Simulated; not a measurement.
# PH2Br: one candidate of a structure search, part 2 of 4

Where does this trial cell of PH2Br go when cell and atoms are let free?

DFT PBE+D3(BJ), scalar-relativistic, plane waves, PAW.

## 3. Coarse relaxation

Input file input.yaml:

```yaml
crystal:
  lattice:
    - [3.08459209, 0.0, 0.0]
    - [-1.54229605, 2.67133511, 0.0]
    - [0.0, 0.0, 7.81365851]
  atoms:
    - { symbol: H, position: [0.66666667, 0.33333333, 0.18978138] }
    - { symbol: H, position: [0.66666667, 0.33333333, 0.81021862] }
    - { symbol: P, position: [0.0, 0.0, 0.0] }
    - { symbol: Br, position: [0.0, 0.0, 0.5] }
basis:
  ecutwfc: 420
kpoints:
  mp_grid: { grid: [6, 6, 2] }
hamiltonian:
  xc: pbe
  dispersion: d3bj
scf:
  occupations: { method: gaussian, width: 0.1 }
  lower_state_search: "off"
output:
  forces: true
  stress: true
  eigenvalues: true
relax:
  adjacent_minimum: "off"
  f_tol: 0.04
  max_steps: 70
  cell: { stress_tol: 0.4 }
```

The run is started by

```sh
$ dft run input.yaml --threads 1 --pin off --max-ram 2560MiB --backend cpu --events-out ev --progress --plain --runs-dir out
```

Log:

```text
Warning: RAYON_NUM_THREADS=1 ignored (pool sized by the plan → 1); use --threads N
Engine: dft, aarch64-unknown-linux-gnu
Pseudopotentials: kind: paw
Pseudopotential: H, paw, valence charge 1, recommended cutoff 420 eV (normal), H.paw
Pseudopotential: P, paw, valence charge 5, recommended cutoff 420 eV (normal), P.paw
Pseudopotential: Br, paw, valence charge 7, recommended cutoff 420 eV (normal), Br.paw
Functional definition: PBE
  parameter kappa = 0.804
  parameter beta = 0.06672455060314922
  exchange = pbe_x(kappa = kappa, mu = beta*pi^2/3)
  correlation = pbe_c(beta = beta)
Crystal: 4 atoms, lattice volume = 64.384 Å³
Basis set: ecut = 420 eV, 1239 PW (Γ), exchange–correlation on 48×48×108 points (8 copies of the dense FFT grid, shifted against one another)
Bands: 11, of which v1, the nominal top of the filled ones, is band 7 counted from 1 (6 counted from 0)
Symmetry: 12 space group operations
Space group: P-6m2 (ITA 187), of the structure as read, at distance tolerance 4.0e-5 Å
k-points: 14 of 72 (time reversal used)
Non-local potential: H, projectors of the file, l = 0: 2, l = 1: 1
Non-local potential: P, projectors of the file, l = 0: 2, l = 1: 2, l = 2: 2
Non-local potential: Br, projectors of the file, l = 0: 2, l = 1: 2, l = 2: 2
PAW form: soft (Blöchl's): semilocal exchange-correlation on the pseudo side does not see the compensation charge
PAW one-centre angular grid: H, 110 points (default); XC on 64 Gauss nodes
PAW one-centre angular grid: P, 110 points (default); XC on 64 Gauss nodes
PAW one-centre angular grid: Br, 110 points (default); XC on 64 Gauss nodes
Initial density: superposition of atomic densities (neutral atoms: chi_scale 0, normalization atom), corrected by the library's trained network
Initial wavefunctions: pseudopotential atomic-orbital guess
Functional: x = pbe(κ = 0.804, μ = 0.2195149727645171), c = pbe(β = 0.06672455060314922)
SCF iter   1: F=—  HF=-3567.077312 eV  |F-HF|=—  |Δ(HF+E_count)|=         —  Δρ=6.86e-3  dr2=1.50e-1  ethr=1.77e-3  ⟨swp⟩=6.8  Hψ=1084  notcnv=0
preconditioner: auto → none  [insulator: Δε(μ)=0.152 eV  Ē_g=8.600 eV  σ=0.100 eV  W_gap=0.60  n_scr=4 (ndim 8)  ℏωp=17.3 eV  f_vac=0.000  D(μ)=2.31/eV (n_scr^D=24)  ε∞_Penn≈5.1]
SCF iter   2: F=—  HF=-3567.063955 eV  |F-HF|=—  |Δ(HF+E_count)|=   1.34e-2  Δρ=2.32e-3  dr2=4.64e-3  ethr=1.07e-3  ⟨swp⟩=1.1  Hψ=267  notcnv=0
SCF iter   3: F=—  HF=-3567.063273 eV  |F-HF|=—  |Δ(HF+E_count)|=   6.82e-4  Δρ=7.07e-4  dr2=8.81e-4  ethr=3.31e-5  ⟨swp⟩=2.4  Hψ=229  notcnv=0
SCF iter   4: F=—  HF=-3567.063279 eV  |F-HF|=—  |Δ(HF+E_count)|=   6.31e-6  Δρ=1.34e-4  dr2=2.44e-5  ethr=6.30e-6  ⟨swp⟩=1.4  Hψ=166  notcnv=0
SCF iter   5: F=—  HF=-3567.063286 eV  |F-HF|=—  |Δ(HF+E_count)|=   6.32e-6  Δρ=3.80e-5  dr2=5.52e-7  ethr=1.74e-7  ⟨swp⟩=2.1  Hψ=248  notcnv=0
SCF iter   6: F=—  HF=-3567.063286 eV  |F-HF|=—  |Δ(HF+E_count)|=   3.37e-7  Δρ=1.67e-5  dr2=1.54e-7  ethr=7.14e-10  ⟨swp⟩=8.9  Hψ=978  notcnv=0
SCF iter   7: F=-3567.063286 eV  HF=-3567.063286 eV  |F-HF|=5.83e-9  |Δ(HF+E_count)|=   5.71e-8  Δρ=4.27e-6  dr2=1.06e-8  ethr=7.14e-10  ⟨swp⟩=4.9  Hψ=526  notcnv=0
WARN: dispersion: an atom stands within reach of a switch of its C6 between two reference coordination numbers of its element: through that C6 alone, e_disp changes by 0.025 eV or more while the distances to its neighbours run over a stretch of 0.05 Å that contains this geometry (sites counted from 0 in the run's list of atoms or, in a supercell that it derives, in that cell's: here a list of 4) — site 2 (P): coordination number 2.267 (about 1.86 to 2.68 with every neighbour 0.05 Å farther or nearer), switch near 2.498 between the references 2.010 (weight 0.86) and 2.986 (weight 0.14), e_disp changing by some 0.03 eV. This is how the published method behaves, and the energy and the forces stay consistent. Where you compare this geometry's total energy with another's, compare their components.e_disp too, and, where the geometries are yours to choose, keep both on one side of the switch, which a site's coordination number tells: a relaxation that ends in reach of it can search the other side under relax.adjacent_minimum: search, except where no move that the cell, the constraints and the symmetry allow carries the atom there
SCF 1 converged in 7 iterations: F = -3567.063286 eV  dr2 = 1.06e-8
relax step   1: F+E_penalty+E_count = -3567.06328594 eV  Δ(F+E_penalty+E_count) = +0.000e0 eV  max|allowed force component| = 1.405e0 eV/Å  Δτ_max = 0.0000 Å  P = -9.756 GPa  Ω = 64.384 Å³  (7 SCF iters, dr2 threshold 1.00e-7 eV, accepted)
Crystal: 4 atoms, lattice volume = 58.681 Å³
Basis set: ecut = 420 eV, 1129 PW (Γ), exchange–correlation on 48×48×108 points (8 copies of the dense FFT grid, shifted against one another)
Initial density: handed on by an earlier stage of this run
Initial wavefunctions: those handed on with the density
SCF iter   1: F=—  HF=-3567.969378 eV  |F-HF|=—  |Δ(HF+E_count)|=         —  Δρ=1.97e-2  dr2=1.76e0  ethr=3.10e-3  ⟨swp⟩=6.1  Hψ=1015  notcnv=0
preconditioner: auto → none  [insulator: Δε(μ)=0.109 eV  Ē_g=9.052 eV  σ=0.100 eV  W_gap=0.56  n_scr=4 (ndim 8)  ℏωp=18.1 eV  f_vac=0.000  D(μ)=2.15/eV (n_scr^D=24)  ε∞_Penn≈5.0]
SCF iter   2: F=—  HF=-3567.876036 eV  |F-HF|=—  |Δ(HF+E_count)|=   9.33e-2  Δρ=4.73e-3  dr2=1.69e-2  ethr=3.10e-3  ⟨swp⟩=1.4  Hψ=272  notcnv=0
SCF iter   3: F=—  HF=-3567.873748 eV  |F-HF|=—  |Δ(HF+E_count)|=   2.29e-3  Δρ=2.16e-3  dr2=4.58e-3  ethr=1.21e-4  ⟨swp⟩=1.9  Hψ=195  notcnv=0  defer=5
SCF iter   4: F=—  HF=-3567.873683 eV  |F-HF|=—  |Δ(HF+E_count)|=   6.51e-5  Δρ=3.57e-4  dr2=2.75e-4  ethr=3.27e-5  ⟨swp⟩=2.4  Hψ=241  notcnv=0  defer=5
SCF iter   5: F=—  HF=-3567.873670 eV  |F-HF|=—  |Δ(HF+E_count)|=   1.36e-5  Δρ=1.51e-4  dr2=3.38e-5  ethr=1.96e-6  ⟨swp⟩=2.0  Hψ=218  notcnv=0  defer=5
SCF iter   6: F=—  HF=-3567.873664 eV  |F-HF|=—  |Δ(HF+E_count)|=   5.54e-6  Δρ=5.55e-5  dr2=6.79e-6  ethr=2.41e-7  ⟨swp⟩=1.2  Hψ=160  notcnv=0  defer=5
SCF iter   7: F=-3567.873663 eV  HF=-3567.873663 eV  |F-HF|=1.73e-7  |Δ(HF+E_count)|=   7.66e-7  Δρ=1.06e-5  dr2=2.02e-7  ethr=2.86e-9  ⟨swp⟩=7.6  Hψ=976  notcnv=0
SCF 2 converged in 7 iterations: F = -3567.873663 eV  dr2 = 2.02e-7
relax step   2: F+E_penalty+E_count = -3567.87366311 eV  Δ(F+E_penalty+E_count) = -8.104e-1 eV  max|allowed force component| = 1.147e0 eV/Å  Δτ_max = 0.1950 Å  P = -6.586 GPa  Ω = 58.681 Å³  energy of the carried Pulay correction = +2.185e-3 eV  (7 SCF iters, dr2 threshold 4.00e-7 eV, accepted)
Crystal: 4 atoms, lattice volume = 54.852 Å³
Basis set: ecut = 420 eV, 1057 PW (Γ), exchange–correlation on 48×48×108 points (8 copies of the dense FFT grid, shifted against one another)
SCF iter   1: F=—  HF=-3568.472254 eV  |F-HF|=—  |Δ(HF+E_count)|=         —  Δρ=1.98e-2  dr2=1.57e0  ethr=3.10e-3  ⟨swp⟩=6.1  Hψ=1023  notcnv=0
preconditioner: auto → none  [insulator: Δε(μ)=0.105 eV  Ē_g=9.701 eV  σ=0.100 eV  W_gap=0.54  n_scr=4 (ndim 8)  ℏωp=18.8 eV  f_vac=0.000  D(μ)=1.79/eV (n_scr^D=4)  ε∞_Penn≈4.7]
SCF iter   2: F=—  HF=-3568.378594 eV  |F-HF|=—  |Δ(HF+E_count)|=   9.37e-2  Δρ=1.43e-2  dr2=7.13e-1  ethr=3.10e-3  ⟨swp⟩=1.8  Hψ=289  notcnv=0  defer=6
SCF iter   3: F=—  HF=-3568.349634 eV  |F-HF|=—  |Δ(HF+E_count)|=   2.90e-2  Δρ=2.61e-3  dr2=6.06e-3  ethr=3.10e-3  ⟨swp⟩=1.0  Hψ=154  notcnv=0  defer=6
SCF iter   4: F=—  HF=-3568.348209 eV  |F-HF|=—  |Δ(HF+E_count)|=   1.42e-3  Δρ=7.23e-4  dr2=3.15e-4  ethr=4.33e-5  ⟨swp⟩=2.3  Hψ=338  notcnv=0  defer=6
SCF iter   5: F=—  HF=-3568.348163 eV  |F-HF|=—  |Δ(HF+E_count)|=   4.58e-5  Δρ=3.64e-4  dr2=9.91e-5  ethr=2.25e-6  ⟨swp⟩=2.3  Hψ=225  notcnv=0  defer=6
SCF iter   6: F=—  HF=-3568.348154 eV  |F-HF|=—  |Δ(HF+E_count)|=   9.61e-6  Δρ=2.00e-4  dr2=2.32e-5  ethr=7.08e-7  ⟨swp⟩=2.4  Hψ=244  notcnv=0  defer=6
SCF iter   7: F=—  HF=-3568.348147 eV  |F-HF|=—  |Δ(HF+E_count)|=   7.18e-6  Δρ=3.60e-5  dr2=1.21e-6  ethr=1.66e-7  ⟨swp⟩=2.2  Hψ=230  notcnv=0  defer=6
SCF iter   8: F=—  HF=-3568.348146 eV  |F-HF|=—  |Δ(HF+E_count)|=   2.43e-7  Δρ=1.06e-5  dr2=4.38e-7  ethr=2.86e-9  ⟨swp⟩=8.2  Hψ=889  notcnv=0
SCF iter   9: F=-3568.348146 eV  HF=-3568.348146 eV  |F-HF|=1.21e-7  |Δ(HF+E_count)|=   3.67e-8  Δρ=5.79e-6  dr2=1.27e-7  ethr=2.86e-9  ⟨swp⟩=3.9  Hψ=435  notcnv=0
SCF 3 converged in 9 iterations: F = -3568.348146 eV  dr2 = 1.27e-7
relax step   3: F+E_penalty+E_count = -3568.34814612 eV  Δ(F+E_penalty+E_count) = -4.745e-1 eV  max|allowed force component| = 5.922e-1 eV/Å  Δτ_max = 0.1950 Å  P = -4.462 GPa  Ω = 54.852 Å³  energy of the carried Pulay correction = +3.770e-3 eV  (9 SCF iters, dr2 threshold 4.00e-7 eV, accepted)
Crystal: 4 atoms, lattice volume = 48.466 Å³
Basis set: ecut = 420 eV, 947 PW (Γ), exchange–correlation on 48×48×108 points (8 copies of the dense FFT grid, shifted against one another)
SCF iter   1: F=—  HF=-3568.697642 eV  |F-HF|=—  |Δ(HF+E_count)|=         —  Δρ=2.82e-2  dr2=2.76e0  ethr=3.10e-3  ⟨swp⟩=6.6  Hψ=1148  notcnv=0
preconditioner: auto → none  [metal: Δε(μ)=0.041 eV  Ē_g=10.681 eV  σ=0.100 eV  W_gap=0.23  n_scr=4 (ndim 8)  ℏωp=20.0 eV  f_vac=0.000  D(μ)=3.06/eV (n_scr^D=36)]
SCF iter   2: F=—  HF=-3568.740505 eV  |F-HF|=—  |Δ(HF+E_count)|=   4.29e-2  Δρ=3.39e-2  dr2=3.77e0  ethr=3.10e-3  ⟨swp⟩=2.7  Hψ=354  notcnv=0  defer=7
SCF iter   3: F=—  HF=-3568.370650 eV  |F-HF|=—  |Δ(HF+E_count)|=   3.70e-1  Δρ=4.17e-3  dr2=1.70e-2  ethr=3.10e-3  ⟨swp⟩=1.8  Hψ=279  notcnv=0  defer=6
SCF iter   4: F=—  HF=-3568.368136 eV  |F-HF|=—  |Δ(HF+E_count)|=   2.51e-3  Δρ=1.14e-3  dr2=4.24e-4  ethr=1.21e-4  ⟨swp⟩=1.6  Hψ=260  notcnv=0  defer=5
SCF iter   5: F=—  HF=-3568.368250 eV  |F-HF|=—  |Δ(HF+E_count)|=   1.14e-4  Δρ=5.43e-4  dr2=4.16e-4  ethr=3.03e-6  ⟨swp⟩=2.5  Hψ=245  notcnv=0  defer=5
SCF iter   6: F=—  HF=-3568.368325 eV  |F-HF|=—  |Δ(HF+E_count)|=   7.57e-5  Δρ=6.68e-4  dr2=1.42e-3  ethr=2.97e-6  ⟨swp⟩=1.3  Hψ=159  notcnv=0  defer=5  recentre
SCF iter   7: F=—  HF=-3568.368252 eV  |F-HF|=—  |Δ(HF+E_count)|=   7.38e-5  Δρ=8.55e-5  dr2=5.93e-6  ethr=2.97e-6  ⟨swp⟩=1.2  Hψ=152  notcnv=0  defer=5
SCF iter   8: F=—  HF=-3568.368252 eV  |F-HF|=—  |Δ(HF+E_count)|=   8.52e-8  Δρ=4.18e-5  dr2=4.56e-6  ethr=4.24e-8  ⟨swp⟩=2.1  Hψ=222  notcnv=0  defer=5
SCF iter   9: F=—  HF=-3568.368251 eV  |F-HF|=—  |Δ(HF+E_count)|=   2.15e-7  Δρ=1.62e-5  dr2=4.33e-7  ethr=3.25e-8  ⟨swp⟩=1.0  Hψ=149  notcnv=0  defer=5
SCF iter  10: F=-3568.368251 eV  HF=-3568.368251 eV  |F-HF|=7.55e-8  |Δ(HF+E_count)|=   2.75e-8  Δρ=6.27e-6  dr2=8.20e-8  ethr=2.86e-9  ⟨swp⟩=6.9  Hψ=724  notcnv=0
SCF 4 converged in 10 iterations: F = -3568.368251 eV  dr2 = 8.20e-8
relax step   4: F+E_penalty+E_count = -3568.36825124 eV  Δ(F+E_penalty+E_count) = -2.011e-2 eV  max|allowed force component| = 8.763e-1 eV/Å  Δτ_max = 0.1949 Å  P = +4.663 GPa  Ω = 48.466 Å³  energy of the carried Pulay correction = +6.654e-3 eV  (10 SCF iters, dr2 threshold 4.00e-7 eV, accepted)
Crystal: 4 atoms, lattice volume = 50.482 Å³
Basis set: ecut = 420 eV, 995 PW (Γ), exchange–correlation on 48×48×108 points (8 copies of the dense FFT grid, shifted against one another)
SCF iter   1: F=—  HF=-3568.571469 eV  |F-HF|=—  |Δ(HF+E_count)|=         —  Δρ=2.51e-2  dr2=2.20e0  ethr=3.10e-3  ⟨swp⟩=6.8  Hψ=1086  notcnv=0
preconditioner: auto → none  [insulator: Δε(μ)=0.197 eV  Ē_g=10.508 eV  σ=0.100 eV  W_gap=0.83  n_scr=4 (ndim 8)  ℏωp=19.6 eV  f_vac=0.000  D(μ)=1.18/eV (n_scr^D=4)  ε∞_Penn≈4.5]
SCF iter   2: F=—  HF=-3568.483161 eV  |F-HF|=—  |Δ(HF+E_count)|=   8.83e-2  Δρ=9.69e-3  dr2=2.13e-1  ethr=3.10e-3  ⟨swp⟩=1.7  Hψ=281  notcnv=0  defer=3
SCF iter   3: F=—  HF=-3568.471545 eV  |F-HF|=—  |Δ(HF+E_count)|=   1.16e-2  Δρ=2.66e-3  dr2=2.24e-3  ethr=1.52e-3  ⟨swp⟩=1.3  Hψ=154  notcnv=0  defer=5
SCF iter   4: F=—  HF=-3568.471223 eV  |F-HF|=—  |Δ(HF+E_count)|=   3.23e-4  Δρ=9.76e-4  dr2=6.39e-4  ethr=1.60e-5  ⟨swp⟩=2.1  Hψ=276  notcnv=0  defer=5
SCF iter   5: F=—  HF=-3568.471081 eV  |F-HF|=—  |Δ(HF+E_count)|=   1.42e-4  Δρ=4.02e-4  dr2=1.63e-4  ethr=4.57e-6  ⟨swp⟩=1.0  Hψ=149  notcnv=0  defer=5
SCF iter   6: F=—  HF=-3568.471058 eV  |F-HF|=—  |Δ(HF+E_count)|=   2.31e-5  Δρ=1.23e-4  dr2=1.22e-5  ethr=1.17e-6  ⟨swp⟩=2.4  Hψ=218  notcnv=0  defer=5
SCF iter   7: F=—  HF=-3568.471055 eV  |F-HF|=—  |Δ(HF+E_count)|=   2.29e-6  Δρ=3.66e-5  dr2=4.06e-6  ethr=8.73e-8  ⟨swp⟩=2.1  Hψ=223  notcnv=0  defer=5
SCF iter   8: F=-3568.471055 eV  HF=-3568.471055 eV  |F-HF|=2.86e-7  |Δ(HF+E_count)|=   4.06e-7  Δρ=9.20e-6  dr2=3.01e-7  ethr=2.86e-9  ⟨swp⟩=6.6  Hψ=883  notcnv=0
SCF 5 converged in 8 iterations: F = -3568.471055 eV  dr2 = 3.01e-7
relax step   5: F+E_penalty+E_count = -3568.47105457 eV  Δ(F+E_penalty+E_count) = -1.028e-1 eV  max|allowed force component| = 1.234e-1 eV/Å  Δτ_max = 0.1377 Å  P = -1.138 GPa  Ω = 50.482 Å³  energy of the carried Pulay correction = +5.709e-3 eV  (8 SCF iters, dr2 threshold 4.00e-7 eV, accepted)
Crystal: 4 atoms, lattice volume = 49.542 Å³
Basis set: ecut = 420 eV, 971 PW (Γ), exchange–correlation on 48×48×108 points (8 copies of the dense FFT grid, shifted against one another)
iter 1 solved again at ethr=4.46e-4 eV; its pass at ethr=3.10e-3 eV (dr2=6.24e-2 eV) is discarded
SCF iter   1: F=—  HF=-3568.480034 eV  |F-HF|=—  |Δ(HF+E_count)|=         —  Δρ=4.11e-3  dr2=6.28e-2  ethr=4.46e-4  ⟨swp⟩=1.0  Hψ=1196  notcnv=0
preconditioner: auto → none  [metal: Δε(μ)=0.097 eV  Ē_g=10.472 eV  σ=0.100 eV  W_gap=0.43  n_scr=4 (ndim 8)  ℏωp=19.7 eV  f_vac=0.000  D(μ)=3.03/eV (n_scr^D=36)]
SCF iter   2: F=—  HF=-3568.476392 eV  |F-HF|=—  |Δ(HF+E_count)|=   3.64e-3  Δρ=1.11e-3  dr2=2.58e-3  ethr=4.46e-4  ⟨swp⟩=1.2  Hψ=157  notcnv=0
SCF iter   3: F=—  HF=-3568.476107 eV  |F-HF|=—  |Δ(HF+E_count)|=   2.85e-4  Δρ=5.00e-4  dr2=4.94e-4  ethr=1.84e-5  ⟨swp⟩=1.7  Hψ=181  notcnv=0
SCF iter   4: F=—  HF=-3568.476062 eV  |F-HF|=—  |Δ(HF+E_count)|=   4.48e-5  Δρ=6.34e-5  dr2=7.42e-6  ethr=3.53e-6  ⟨swp⟩=1.6  Hψ=184  notcnv=0
SCF iter   5: F=—  HF=-3568.476068 eV  |F-HF|=—  |Δ(HF+E_count)|=   5.85e-6  Δρ=2.05e-5  dr2=6.55e-7  ethr=5.30e-8  ⟨swp⟩=2.0  Hψ=216  notcnv=0
SCF iter   6: F=-3568.476068 eV  HF=-3568.476068 eV  |F-HF|=5.56e-8  |Δ(HF+E_count)|=   3.10e-9  Δρ=4.82e-6  dr2=6.01e-8  ethr=2.86e-9  ⟨swp⟩=7.2  Hψ=863  notcnv=0
SCF 6 converged in 6 iterations: F = -3568.476068 eV  dr2 = 6.01e-8
relax step   6: F+E_penalty+E_count = -3568.47606812 eV  Δ(F+E_penalty+E_count) = -5.014e-3 eV  max|allowed force component| = 3.574e-2 eV/Å  Δτ_max = 0.0068 Å  P = -0.075 GPa  Ω = 49.542 Å³  energy of the carried Pulay correction = +6.145e-3 eV  (6 SCF iters, dr2 threshold 4.00e-7 eV, accepted)
Basis set: ecut = 420 eV, 971 PW (Γ), exchange–correlation on 40×40×96 points (8 copies of the dense FFT grid, shifted against one another)
Initial wavefunctions: pseudopotential atomic-orbital guess (no wavefunctions were taken with the density)
iter 1 solved again at ethr=2.68e-7 eV; its pass at ethr=3.10e-3 eV (dr2=3.75e-5 eV) is discarded
SCF iter   1: F=—  HF=-3568.471919 eV  |F-HF|=—  |Δ(HF+E_count)|=         —  Δρ=3.52e-4  dr2=6.84e-6  ethr=2.68e-7  ⟨swp⟩=4.3  Hψ=1736  notcnv=0
preconditioner: auto → none  [metal: Δε(μ)=0.064 eV  Ē_g=10.487 eV  σ=0.100 eV  W_gap=0.35  n_scr=4 (ndim 8)  ℏωp=19.7 eV  f_vac=0.000  D(μ)=2.37/eV (n_scr^D=24)]
SCF iter   2: F=—  HF=-3568.471957 eV  |F-HF|=—  |Δ(HF+E_count)|=   3.73e-5  Δρ=1.78e-4  dr2=1.60e-6  ethr=4.89e-8  ⟨swp⟩=2.6  Hψ=231  notcnv=0
SCF iter   3: F=—  HF=-3568.471972 eV  |F-HF|=—  |Δ(HF+E_count)|=   1.57e-5  Δρ=1.01e-5  dr2=4.86e-8  ethr=1.14e-8  ⟨swp⟩=2.0  Hψ=241  notcnv=0
iter 4 did not close the SCF: its close was put off for the readings that it lacked (scf_convergence_deferred on its scf_iter line)
SCF iter   4: F=-3568.471972 eV  HF=-3568.471972 eV  |F-HF|=6.89e-10  |Δ(HF+E_count)|=   2.93e-8  Δρ=1.38e-6  dr2=3.63e-10  ethr=3.47e-10  ⟨swp⟩=2.5  Hψ=235  notcnv=0
iter 5 did not close the SCF: its close was put off for the readings that it lacked (scf_convergence_deferred on its scf_iter line)
SCF iter   5: F=-3568.471972 eV  HF=-3568.471972 eV  |F-HF|=2.73e-12  |Δ(HF+E_count)|=  8.09e-10  Δρ=1.78e-7  dr2=1.24e-11  ethr=2.59e-12  ⟨swp⟩=2.2  Hψ=258  notcnv=0
SCF iter   6: F=-3568.471972 eV  HF=-3568.471972 eV  |F-HF|=4.55e-13  |Δ(HF+E_count)|=  8.64e-12  Δρ=2.11e-8  dr2=7.15e-13  ethr=1.00e-12  ⟨swp⟩=3.1  Hψ=599  notcnv=0
SCF 7 converged in 6 iterations: F = -3568.471972 eV  dr2 = 7.15e-13
relax step   7: F+E_penalty+E_count = -3568.47197250 eV  Δ(F+E_penalty+E_count) = +4.096e-3 eV  max|allowed force component| = 3.509e-2 eV/Å  Δτ_max = 0.0000 Å  P = -0.117 GPa  Ω = 49.542 Å³  stress off target by 4.00e-1 GPa  SCF on the basis re-selected at this cell (its energy is not comparable with the rows above)  (6 SCF iters)
basis re-selected at this cell: Δ(F+E_penalty+E_count) = +4.096e-3 eV, ΔP = -0.042 GPa vs the last step (what re-selecting the basis moved, of the pressure what is left beyond the Pulay correction that the steps carried, after the strain that the cell walked since its last selection, with what the two solves' SCF thresholds leave and, on support functions, any second-order correction that the steps lacked; it is no measure of the basis error at this ecutwfc). The dense FFT grid was sized anew with the basis: this SCF ran on 20×20×48 points, the steps before it on 24×24×54, so part of this shift can come from that change (see relax.cell in the input reference). This SCF's stress stands 4.00e-1 GPa from its target on what of the cell is left free (relax.cell.stress_tol is 4.00e-1 GPa) and its largest allowed force component is 3.51e-2 eV/Å (relax.f_tol is 4.00e-2 eV/Å): within both
SCF converged after 6 iterations
Free energy (F): -3568.471972 eV
Harris-Foulkes:  -3568.471972 eV  (|F-HF|=4.55e-13)
Internal energy: -3568.460104 eV  (E = F + TS)
E sigma→0 (E₀):  -3568.466038 eV
Entropy (-TS):   -0.011868 eV (-2.967 meV/atom)
Fermi energy:    6.089644 eV
--- Per-component energies (eV) ---
  E_band       = -3.937132
  E_kinetic    = 227.443574
  E_local      = -249.492234  (includes V_loc(G=0)·N_el)
  E_nonlocal   = 106.512236
  E_hartree    = 58.503300
  E_xc         = -341.655036
  E_vxc        = -184.975651  (∫ρ·V_xc dr)
  E_paw        = -2817.033027  (= ΣΔE_a)
  E_vpaw       = -20.429680  (= ΣTr[D̂ρ^β])
  E_aug_tail   = -0.001973  (compensation charges beyond the density's cutoff)
  E_ewald      = -551.934239
  E_disp       = -0.802705  (pairwise vdW)
  E_smearing   = -0.011868  (= −TS)
  E_closure    = -0.000000  (closes the sum)
  Σ components = -3568.471972   (vs F -3568.471972, Δ=0.00e0)
--- Forces (eV/Å), atoms counted from 1 ---
  atom   1  H      0.00000000    -0.00000000    -0.03509158
  atom   2  H     -0.00000000    -0.00000000     0.03509158
  atom   3  P     -0.00000000     0.00000000     0.00000000
  atom   4  Br     0.00000000     0.00000000    -0.00000000
  max |Σ_I F_I| component: 3.04e-16 eV/Å
--- Stress (GPa, compression-positive) ---
        0.024134       0.000000       0.000000
        0.000000       0.024134      -0.000000
        0.000000      -0.000000      -0.399800
  P = ⅓ Tr σ = -0.1172 GPa (-1.172 kbar)
--- Band table (eV; the first three rows and the last of 14) ---
  k-point 0: bands = ["-10.8876", "-8.6635", "-1.4608", "2.6685", "8.1918", "8.1918", "8.4882", "10.3425", "10.3425", "12.4520", "15.1605"]
  k-point 1: bands = ["-10.8645", "-8.7314", "-0.8131", "1.4155", "8.1963", "8.1963", "10.1622", "10.3312", "10.3312", "13.5553", "13.9560"]
  k-point 2: bands = ["-10.3877", "-8.0513", "-0.8751", "3.1228", "5.4127", "6.2001", "7.4971", "9.2590", "9.3082", "12.3736", "12.8119"]
  k-point 13: bands = ["-7.6881", "-2.4048", "-2.2212", "1.1645", "1.2718", "1.8309", "4.5815", "4.5935", "5.7184", "11.9936", "12.5631"]
--- Relaxed structure (6 steps of the walk, 6 accepted, 1 SCFs on fresh bases) ---
  F+E_penalty+E_count = -3568.47197250 eV   max|allowed force component| = 3.509e-2 eV/Å   (the final SCF, on the basis selected at the relaxed cell)
  cell:  # Å, volume = 49.5421 Å³
    - [2.865854875724544, 2.6820434562030277e-9, 0.0]
    - [-1.4329274401849899, 2.4819031245959287, 0.0]
    - [0.0, 0.0, 6.965232969476129]
  atoms:
    - { symbol: H, position: [0.6666666666666665, 0.3333333333333332, 0.1316913827764049] }
    - { symbol: H, position: [0.6666666666666665, 0.3333333333333332, 0.8683086172235951] }
    - { symbol: P, position: [-9.251858607474657e-18, -1.8503717008154185e-17, 0.0] }
    - { symbol: Br, position: [-9.25185860747474e-18, -1.8503717008154286e-17, 0.5] }
```

Wall time 9.6 s (1 thread of Arm Neoverse V2, shared host); peak memory 0.3 GiB.

Relaxation path:

| step | energy from step 1 (eV/cell) | largest force component (eV/Å) | pressure (GPa) | volume (Å³) |
| --- | --- | --- | --- | --- |
| 1 | 0.0000 | 1.4046 | -9.76 | 64.38 |
| 2 | -0.8104 | 1.1468 | -6.59 | 58.68 |
| 3 | -1.2849 | 0.5922 | -4.46 | 54.85 |
| 4 | -1.3050 | 0.8763 | 4.66 | 48.47 |
| 5 | -1.4078 | 0.1234 | -1.14 | 50.48 |
| 6 | -1.4128 | 0.0357 | -0.07 | 49.54 |
| 7 | -1.4087 | 0.0351 | -0.12 | 49.54 |

Step 1 is the start. Step 7 repeats the geometry before it on a plane-wave basis chosen anew for that cell, so its energy need not be comparable with the rows above.

|  | before | after | change |
| --- | --- | --- | --- |
| a (Å) | 3.085 | 2.866 | -7.1 % |
| b (Å) | 3.085 | 2.866 | -7.1 % |
| c (Å) | 7.814 | 6.965 | -10.9 % |
| volume (Å³/atom) | 16.10 | 12.39 | -23.1 % |
| shortest distance (Å) | 2.317 | 1.835 | -20.8 % |
| space group (0.01 Å) | P-6m2 | P-6m2 | same |

The run keeps the 12 symmetry operations of the start, so it could not have lowered the symmetry.

[end of part 2 of 4]
